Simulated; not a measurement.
**Li3Ag (I4/mmm): scan of the energy under strain**

What does a strain cost in Li3Ag (I4/mmm)? A script is to give a scan of the energy under strain; the system is Li3Ag (I4/mmm).

All numbers are computed with an electronic-structure code, driven from Python. Level of theory: DFT r2SCAN, plane waves, PAW.

## 1. Starting point

Symmetry: I4/mmm, No. 139, tetragonal system. Conventional cell: a = 4.218 Å, b = 4.218 Å, c = 7.337 Å, α = 90.00°, β = 90.00°, γ = 90.00°. Li (site symmetry -4m2) has 8 Li at 2.80 to 2.98 Å and 4 Ag at 2.80 Å as nearest neighbours. Around Li (site symmetry 4/mmm) lie 8 Li at 2.80 Å and 4 Ag at 2.98 Å. Around Ag (site symmetry 4/mmm) lie 12 Li at 2.80 to 2.98 Å.

No structure file is read: the coordinates are typed or built in the script.

## 2. The script

Input file strain.py:

```python
# -*- coding: utf-8 -*-
import warnings

import dft as az
import numpy as np
from tabulate import tabulate

VECTORS = np.array([
    [-2.10912455, 2.10912455, 3.66858413],
    [2.10912455, -2.10912455, 3.66858413],
    [2.10912455, 2.10912455, -3.66858413],
])
SITES = [
    ("Li", (0.25, 0.75, 0.5)),
    ("Li", (0.75, 0.25, 0.5)),
    ("Li", (0.5, 0.5, 0.0)),
    ("Ag", (0.0, 0.0, 0.0)),
]


def crystal_on(cell):
    crystal = az.Crystal(lattice=az.Lattice.of(cell))
    for symbol, position in SITES:
        crystal = crystal.atom(symbol, position)
    return crystal

warnings.simplefilter("ignore", az.DeckWarning)

values = np.linspace(-0.02, 0.02, 7)
energies = []
for d in values:
    strain = np.array([[0, d / 2, 0], [d / 2, 0, 0], [0, 0, 0]])
    cell = VECTORS @ (np.eye(3) + strain)
    job = (
        crystal_on(cell).calculation()
        .pseudopotentials("paw")
        .occupations("fermi_dirac", width=0.05)
        .scf(self_checks="low")
        .functional("r2SCAN")
        .basis(14 * az.Ha)
        .kpoints(12, 12, 12)
    )
    report = job.run().report
    energies.append(report["free_energy_ev"] / len(SITES))
    print(f"d = {d:+.4f}  F = {energies[-1]:.5f} eV/atom")
energies = np.array(energies)

print(tabulate(zip(values, 1000 * (energies - energies.min())), headers=["strain", "dE (meV/atom)"], floatfmt=".3f"))
curvature = 2 * np.polyfit(values, energies, 3)[1]
volume = abs(np.linalg.det(VECTORS)) / len(SITES)
print(f"d2E/dd2 over the volume: {curvature / volume * 160.21766:.1f} GPa")
```

## 3. Launch

Command:

```
$ python strain.py
```

Output:

```text
d = -0.0200  F = -2054.94772 eV/atom
d = -0.0133  F = -2054.94779 eV/atom
d = -0.0067  F = -2054.94784 eV/atom
d = +0.0000  F = -2054.94785 eV/atom
d = +0.0067  F = -2054.94784 eV/atom
d = +0.0133  F = -2054.94779 eV/atom
d = +0.0200  F = -2054.94772 eV/atom
  strain    dE (meV/atom)
--------  ---------------
  -0.020            0.134
  -0.013            0.059
  -0.007            0.015
   0.000            0.000
   0.007            0.015
   0.013            0.059
   0.020            0.134
d2E/dd2 over the volume: 6.6 GPa
```

Wall time 2.3 min (1 thread of Arm Neoverse V1, shared host); peak memory 0.66 GiB.

## 4. What each run gave

The 7 runs, in the order started:

| run | strain | energy from run 4 (meV/atom) | SCF cycles | CPU time (s) |
| --- | --- | --- | --- | --- |
| 1 | -0.020 | 0.13 | 7 | 20 |
| 2 | -0.013 | 0.06 | 7 | 20 |
| 3 | -0.007 | 0.01 | 7 | 23 |
| 4 | 0.000 | 0.00 | 7 | 12 |
| 5 | 0.007 | 0.01 | 7 | 20 |
| 6 | 0.013 | 0.06 | 7 | 19 |
| 7 | 0.020 | 0.13 | 7 | 21 |

Energies are free energies F = E - TS of the smeared occupations. 

## 5. What came out

```
            quantity          value
       runs compared              7
     range of energy  0.13 meV/atom
lowest point, strain          0.000
```

**Reading.** Runs 1, 2, 3, 4, 5, 6, 7: each has a cutoff under the recommended one, so what rests on them isn't a property of the system. Against the unstrained cell the energy per atom changes by +0.13 meV at one end of the scan and +0.13 meV at the other, and its second derivative over the volume is 6.6 GPa. Notes:
- The cutoff lies under the one recommended for these potentials.
- Under the recommended cutoff a pressure can be off by several GPa, even in sign.
- The curvature belongs to this strain pattern and to the cell's stress; it equals a single elastic constant only for simple patterns.
- In a metal a curvature from energy changes of a few meV or less hangs on mesh and smearing, in size and even in sign.
- This cell is a computed structure, which may not be the phase found in nature.
- The ions keep their fractional positions (clamped ions).
- The script silences the warnings on its input, which a real study should read.
